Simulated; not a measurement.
# GeH7NSi: a spread of methods and bases

Aim: run GeH7NSi under a spread of inputs, and see what each costs and gives.

The runs use an electronic-structure code, Gaussian basis; the settings change from run to run.

1 further run of the same task is left out (it didn't finish).

## (1) The relaxed structure

The geometry comes from an earlier relaxation with PBE0-D4 in a triple-zeta def2 set; it is a stationary point, not always the lowest conformer.

SMILES `[SiH3][NH][GeH3]`, 10 atoms, charge 0, spin multiplicity 1.

Atoms are counted from 1 here; the program's logs count them from 0.

Bond lengths: Si1–N2 1.718 Å, Si1–H4 1.486 Å, Si1–H5 1.489 Å, Si1–H6 1.492 Å, N2–Ge3 1.839 Å, N2–H7 1.009 Å, Ge3–H8 1.534 Å, Ge3–H9 1.543 Å, Ge3–H10 1.538 Å. Angles: N2–Si1–H4 107.3°, N2–Si1–H5 110.3°, N2–Si1–H6 114.2°, H4–Si1–H5 110.0°, H4–Si1–H6 107.9°, H5–Si1–H6 107.0°, Si1–N2–Ge3 127.5°, Si1–N2–H7 117.0°, Ge3–N2–H7 114.2°, N2–Ge3–H8 106.7°, N2–Ge3–H9 111.7°, N2–Ge3–H10 108.4°, H8–Ge3–H9 109.9°, H8–Ge3–H10 111.3°, H9–Ge3–H10 108.9°.

Geometry (Å):

```
Si   -1.14679    0.52225   -0.94560
N     0.46136    0.31906   -0.37566
Ge    1.02006   -0.67579    1.06622
H    -1.92373   -0.66846   -0.51293
H    -1.16025    0.62716   -2.43053
H    -1.83546    1.73584   -0.41607
H     1.15910    0.95293   -0.73654
H    -0.01889   -1.78737    1.26244
H     1.11988    0.18044    2.34562
H     2.40782   -1.25717    0.74585
```

## (2) wPBEh/def2-TZVPD

Set apart from the defaults: charge -1, multiplicity 2, restricted open-shell orbitals, atoms shaken by 0.08 Å, high accuracy.

in.yaml reads:

```yaml
crystal:
  periodic: [false, false, false]
  atoms:
    - {symbol: Si, position_ang: [-1.228646, 0.410867, -0.869480]}
    - {symbol: N, position_ang: [0.432091, 0.327496, -0.255926]}
    - {symbol: Ge, position_ang: [0.862325, -0.679095, 1.020606]}
    - {symbol: H, position_ang: [-1.987780, -0.669493, -0.516512]}
    - {symbol: H, position_ang: [-1.221926, 0.519680, -2.470950]}
    - {symbol: H, position_ang: [-1.794860, 1.731650, -0.430056]}
    - {symbol: H, position_ang: [1.176507, 0.936575, -0.766306]}
    - {symbol: H, position_ang: [0.015388, -1.762887, 1.394505]}
    - {symbol: H, position_ang: [1.201261, 0.085426, 2.404911]}
    - {symbol: H, position_ang: [2.516183, -1.278578, 0.678809]}
basis:
  gaussian: {orbitals: def2-TZVPD}
total_charge: -1
magnetization: {spin_polarized: false, initial_magnetization: 1}
hamiltonian: {xc: {name: wPBEh}}
accuracy: high
output: {forces: true}
```

Started as:

```console
$ dft run in.yaml --threads 2 --pin off --events-out ev --progress --plain --max-ram 32768MiB --backend cpu
```

Log, cut to the lines that bear on the results:

```text
Functional definition: wPBEh
  name "wPBEh"
  cite "Heyd, Scuseria & Ernzerhof, J. Chem. Phys. 118, 8207 (2003) doi:10.1063/1.1564060"
  cite "Krukau, Vydrov, Izmaylov & Scuseria, J. Chem. Phys. 125, 224106 (2006) doi:10.1063/1.2404663"
  cite "Heyd & Scuseria, J. Chem. Phys. 120, 7274 (2004) doi:10.1063/1.1668634"
  cite "Ernzerhof & Perdew, J. Chem. Phys. 109, 3313 (1998) doi:10.1063/1.476928"
  cite "Perdew, Burke & Ernzerhof, Phys. Rev. Lett. 77, 3865 (1996) doi:10.1103/PhysRevLett.77.3865"
  parent pbe
[...]
3404 factors; integrals over basis functions are off by at most 4.8e-9 eV
170 factors; integrals over basis functions are off by at most 1.2e-9 eV
[...]
mean field -65987.13765293 eV, -2424.9825810568 hartree, gradient 6.6e-8 eV, S^2 0.750000; 11 other end points of the search recorded, 0 dependent functions left out
[...]
reference -65987.13765847 eV, -2424.9825812604 hartree; 31, 30 occupied and 166, 167 virtual orbitals, 3404 factors
Total energy: -65987.13765847 eV, -2424.9825812604 hartree
Atom 0 at    -1.228646     0.410867    -0.869480 Å, force     2.541549     2.898043    -1.635813 eV/Å
Atom 1 at     0.432091     0.327496    -0.255926 Å, force    -1.458611     3.146277    -4.706972 eV/Å
Atom 2 at     0.862325    -0.679095     1.020606 Å, force     5.072855    -0.871446     3.712446 eV/Å
Atom 3 at    -1.987780    -0.669493    -0.516512 Å, force    -1.561996    -2.053290     0.768587 eV/Å
Atom 4 at    -1.221926     0.519680    -2.470950 Å, force     0.221659    -0.168927     1.188497 eV/Å
Atom 5 at    -1.794860     1.731650    -0.430056 Å, force    -0.312861    -0.245413     0.027377 eV/Å
Atom 6 at     1.176507     0.936575    -0.766306 Å, force    -1.058386    -1.031594     0.707955 eV/Å
Atom 7 at     0.015388    -1.762887     1.394505 Å, force    -1.427212    -1.897721     0.357225 eV/Å
Atom 8 at     1.201261     0.085426     2.404911 Å, force    -0.286514    -0.271463    -0.578021 eV/Å
Atom 9 at     2.516183    -1.278578     0.678809 Å, force    -1.730481     0.495534     0.158718 eV/Å
Dipole moment:    -0.229214    -0.488558     0.422108 e Å
```

Run time: 88 s. Hardware: 2 threads, shared host; peak memory 1.4 GiB.

Largest force 6.346 eV/Å.

## (3) SPW92/ANO-RCC-VTZP

This run has atoms shaken by 0.08 Å, a point charge of 2.00 e beside it, high accuracy.

in.yaml reads:

```yaml
crystal:
  periodic: [false, false, false]
  atoms:
    - {symbol: Si, position_ang: [-0.998495, 0.449529, -0.845143]}
    - {symbol: N, position_ang: [0.611600, 0.306237, -0.363925]}
    - {symbol: Ge, position_ang: [0.847662, -0.819798, 0.927211]}
    - {symbol: H, position_ang: [-2.021046, -0.604214, -0.465898]}
    - {symbol: H, position_ang: [-1.217318, 0.712158, -2.416003]}
    - {symbol: H, position_ang: [-1.669447, 1.667673, -0.340897]}
    - {symbol: H, position_ang: [1.256303, 0.813298, -0.784329]}
    - {symbol: H, position_ang: [-0.051189, -1.633894, 1.236436]}
    - {symbol: H, position_ang: [1.067894, 0.232362, 2.283968]}
    - {symbol: H, position_ang: [2.558929, -1.273248, 0.810729]}
basis:
  gaussian: {orbitals: ANO-RCC-VTZP, point_charges: [{charge: 2.00, position_ang: [5.439, -0.586, 0.392]}]}
hamiltonian: {xc: {name: SPW92}}
accuracy: high
output: {forces: true}
```

Launched as before.

Log, cut to the lines that bear on the results:

```text
Functional definition: SPW92
  name "SPW92"
  cite "Dirac, Proc. Camb. Phil. Soc. 26, 376 (1930) doi:10.1017/S0305004100016108"
  cite "Slater, Phys. Rev. 81, 385 (1951) doi:10.1103/PhysRev.81.385"
  cite "Perdew & Wang, Phys. Rev. B 45, 13244 (1992) doi:10.1103/PhysRevB.45.13244"
[...]
3943 factors; integrals over basis functions are off by at most 4.2e-9 eV
[...]
mean field -66475.83101994 eV, -2442.9417310463 hartree, gradient 6.8e-8 eV, S^2 0.000000; 1 other end points of the search recorded, 0 dependent functions left out
[...]
reference -66475.83102818 eV, -2442.9417313491 hartree; 30, 30 occupied and 175, 175 virtual orbitals, 3943 factors
Total energy: -66475.83102818 eV, -2442.9417313491 hartree
Relativity: scalar
Atom 0 at    -0.998495     0.449529    -0.845143 Å, force    -3.211589     1.356821    -3.143967 eV/Å
Atom 1 at     0.611600     0.306237    -0.363925 Å, force    -3.588420    -3.114549     1.343359 eV/Å
Atom 2 at     0.847662    -0.819798     0.927211 Å, force     8.103084     6.628454     1.828901 eV/Å
Atom 3 at    -2.021046    -0.604214    -0.465898 Å, force     0.884550    -0.308071     0.285092 eV/Å
Atom 4 at    -1.217318     0.712158    -2.416003 Å, force     0.618064    -0.553083     1.344602 eV/Å
Atom 5 at    -1.669447     1.667673    -0.340897 Å, force     0.205107     0.307691     0.501603 eV/Å
Atom 6 at     1.256303     0.813298    -0.784329 Å, force     3.970605     3.076586    -2.342685 eV/Å
Atom 7 at    -0.051189    -1.633894     1.236436 Å, force    -5.837675    -5.949902     1.477052 eV/Å
Atom 8 at     1.067894     0.232362     2.283968 Å, force     0.028478    -1.451867    -1.333810 eV/Å
Atom 9 at     2.558929    -1.273248     0.810729 Å, force     0.334081     0.524293    -0.255904 eV/Å
Dipole moment:    -1.493451     0.225023    -0.195555 e Å
```

It took 4.5 min on 2 threads, shared host; peak memory 1.4 GiB.

Largest force 10.627 eV/Å, dipole 7.31 D.

## (4) B2PLYP/def2-TZVPD

This run has high accuracy.

in.yaml reads:

```yaml
crystal:
  periodic: [false, false, false]
  atoms:
    - {symbol: Si, position_ang: [-1.146787, 0.522250, -0.945597]}
    - {symbol: N, position_ang: [0.461357, 0.319059, -0.375660]}
    - {symbol: Ge, position_ang: [1.020062, -0.675791, 1.066217]}
    - {symbol: H, position_ang: [-1.923733, -0.668457, -0.512929]}
    - {symbol: H, position_ang: [-1.160247, 0.627163, -2.430535]}
    - {symbol: H, position_ang: [-1.835465, 1.735844, -0.416073]}
    - {symbol: H, position_ang: [1.159104, 0.952931, -0.736542]}
    - {symbol: H, position_ang: [-0.018890, -1.787371, 1.262444]}
    - {symbol: H, position_ang: [1.119882, 0.180441, 2.345620]}
    - {symbol: H, position_ang: [2.407818, -1.257169, 0.745853]}
basis:
  gaussian: {orbitals: def2-TZVPD}
hamiltonian: {xc: {name: B2PLYP}}
accuracy: high
output: {forces: true}
```

The command is unchanged.

Log, cut to the lines that bear on the results:

```text
Functional definition: B2PLYP
  name "B2PLYP"
  cite "Grimme, J. Chem. Phys. 124, 034108 (2006) doi:10.1063/1.2148954"
  cite "Becke, Phys. Rev. A 38, 3098 (1988) doi:10.1103/PhysRevA.38.3098"
  cite "Lee, Yang & Parr, Phys. Rev. B 37, 785 (1988) doi:10.1103/PhysRevB.37.785"
[...]
3386 factors; integrals over basis functions are off by at most 4.8e-9 eV
[...]
mean field -65981.30431905 eV, -2424.7682099906 hartree, gradient 7.2e-9 eV, S^2 0.000000; 0 other end points of the search recorded, 0 dependent functions left out
15 core orbitals not correlated: weight in the atoms' cores, before any rotation towards them, 1.000 or more for the frozen orbitals, at most 0.000 for the correlated occupied ones
reference -65981.30435082 eV, -2424.7682111581 hartree; 15, 15 occupied and 167, 167 virtual orbitals, 3386 factors
second order -19.67304775 eV of doubles, -0.00000000 eV of singles
[...]
Atom 0 at    -1.146787     0.522250    -0.945597 Å, force    -0.289756     0.034337    -0.136173 eV/Å
Atom 1 at     0.461357     0.319059    -0.375660 Å, force     0.012945     0.037524    -0.040763 eV/Å
Atom 2 at     1.020062    -0.675791     1.066217 Å, force     0.105675    -0.134813     0.187740 eV/Å
Atom 3 at    -1.923733    -0.668457    -0.512929 Å, force     0.071497     0.110327    -0.038051 eV/Å
Atom 4 at    -1.160247     0.627163    -2.430535 Å, force     0.002093    -0.003658     0.135622 eV/Å
Atom 5 at    -1.835465     1.735844    -0.416073 Å, force     0.064630    -0.107057    -0.045345 eV/Å
Atom 6 at     1.159104     0.952931    -0.736542 Å, force     0.048269     0.032492    -0.028912 eV/Å
Atom 7 at    -0.018890    -1.787371     1.262444 Å, force     0.048346     0.046107    -0.002941 eV/Å
Atom 8 at     1.119882     0.180441     2.345620 Å, force    -0.004289    -0.040089    -0.050351 eV/Å
Atom 9 at     2.407818    -1.257169     0.745853 Å, force    -0.059409     0.024828     0.019175 eV/Å
Dipole moment:     0.201364     0.045722     0.044437 e Å
```

It took 86 s on 2 threads, shared host; peak memory 1.2 GiB.

Largest force 0.322 eV/Å, dipole 1.01 D.

## (5) B97M-V/def2-TZVPD

This run has atoms shaken by 0.15 Å, a grid of angular degree 47.

in.yaml reads:

```yaml
crystal:
  periodic: [false, false, false]
  atoms:
    - {symbol: Si, position_ang: [-1.301466, 0.484236, -0.912883]}
    - {symbol: N, position_ang: [0.661651, 0.054678, -0.471925]}
    - {symbol: Ge, position_ang: [1.046968, -0.403475, 1.365334]}
    - {symbol: H, position_ang: [-2.045041, -0.896458, -0.398173]}
    - {symbol: H, position_ang: [-1.183007, 0.327808, -2.324428]}
    - {symbol: H, position_ang: [-1.717808, 1.759914, -0.553199]}
    - {symbol: H, position_ang: [1.036048, 0.750740, -0.845242]}
    - {symbol: H, position_ang: [-0.300260, -1.907016, 1.370560]}
    - {symbol: H, position_ang: [1.230640, 0.213883, 2.470123]}
    - {symbol: H, position_ang: [2.543693, -1.275232, 0.918693]}
basis:
  gaussian: {orbitals: def2-TZVPD, final_grid: {core_spheres: 20, valence_spheres: 16, degree: 47}}
hamiltonian: {xc: {name: B97M-V}}
output: {forces: true}
```

The command is unchanged.

Log, cut to the lines that bear on the results:

```text
Functional definition: B97M-V
  name "B97M-V"
  cite "Mardirossian & Head-Gordon, J. Chem. Phys. 142, 074111 (2015) doi:10.1063/1.4907719"
  cite "Becke, J. Chem. Phys. 107, 8554 (1997) doi:10.1063/1.475007"
  cite "Vydrov & Van Voorhis, J. Chem. Phys. 133, 244103 (2010) doi:10.1063/1.3521275"
  # Of w^i u^j: cxij and so on, Table III.
[...]
  gx(w, u) = cx00 + cx01*u + cx02*u^2 + (cx10 + cx11*u)*w
  gss(w, u) = css00 + css02*u^2 + css10*w + (css32*w^3 + css42*w^4)*u^2
  gos(w, u) = cos00 + cos01*u + cos03*u^3 + cos10*w + cos32*w^3*u^2
[...]
      + integral(e_c_pw_mod_opposite_spin*gos(b97_w_opposite, b97_u_opposite)) + vv10(b, c)
1184 factors; their error is unknown
[...]
mean field -65983.93276205 eV, -2424.8648034893 hartree, gradient 9.8e-6 eV, S^2 0.000000; 0 other end points of the search recorded, 0 dependent functions left out
[...]
Atom 0 at    -1.301466     0.484236    -0.912883 Å, force     3.393292    -4.943050     1.204441 eV/Å
Atom 1 at     0.661651     0.054678    -0.471925 Å, force    -8.000225    -6.534753     5.074991 eV/Å
Atom 2 at     1.046968    -0.403475     1.365334 Å, force    -0.693612    -7.851012    -9.731431 eV/Å
Atom 3 at    -2.045041    -0.896458    -0.398173 Å, force     0.594695     2.095335    -0.353749 eV/Å
Atom 4 at    -1.183007     0.327808    -2.324428 Å, force    -0.208735     0.221969    -1.139840 eV/Å
Atom 5 at    -1.717808     1.759914    -0.553199 Å, force    -0.809824     1.618085     0.744668 eV/Å
Atom 6 at     1.036048     0.750740    -0.845242 Å, force     4.896063     7.785612    -3.746165 eV/Å
Atom 7 at    -0.300260    -1.907016     1.370560 Å, force     1.894204     2.315161     0.410601 eV/Å
Atom 8 at     1.230640     0.213883     2.470123 Å, force     0.701796     4.165908     6.523696 eV/Å
Atom 9 at     2.543693    -1.275232     0.918693 Å, force    -1.767652     1.126744     1.012789 eV/Å
Dipole moment:    -0.173642     0.655004     0.122753 e Å
```

Run time: 15 s. Hardware: 2 threads, shared host.

Largest force 12.523 eV/Å, dipole 3.31 D.

(Continued in part 2 of 2.)
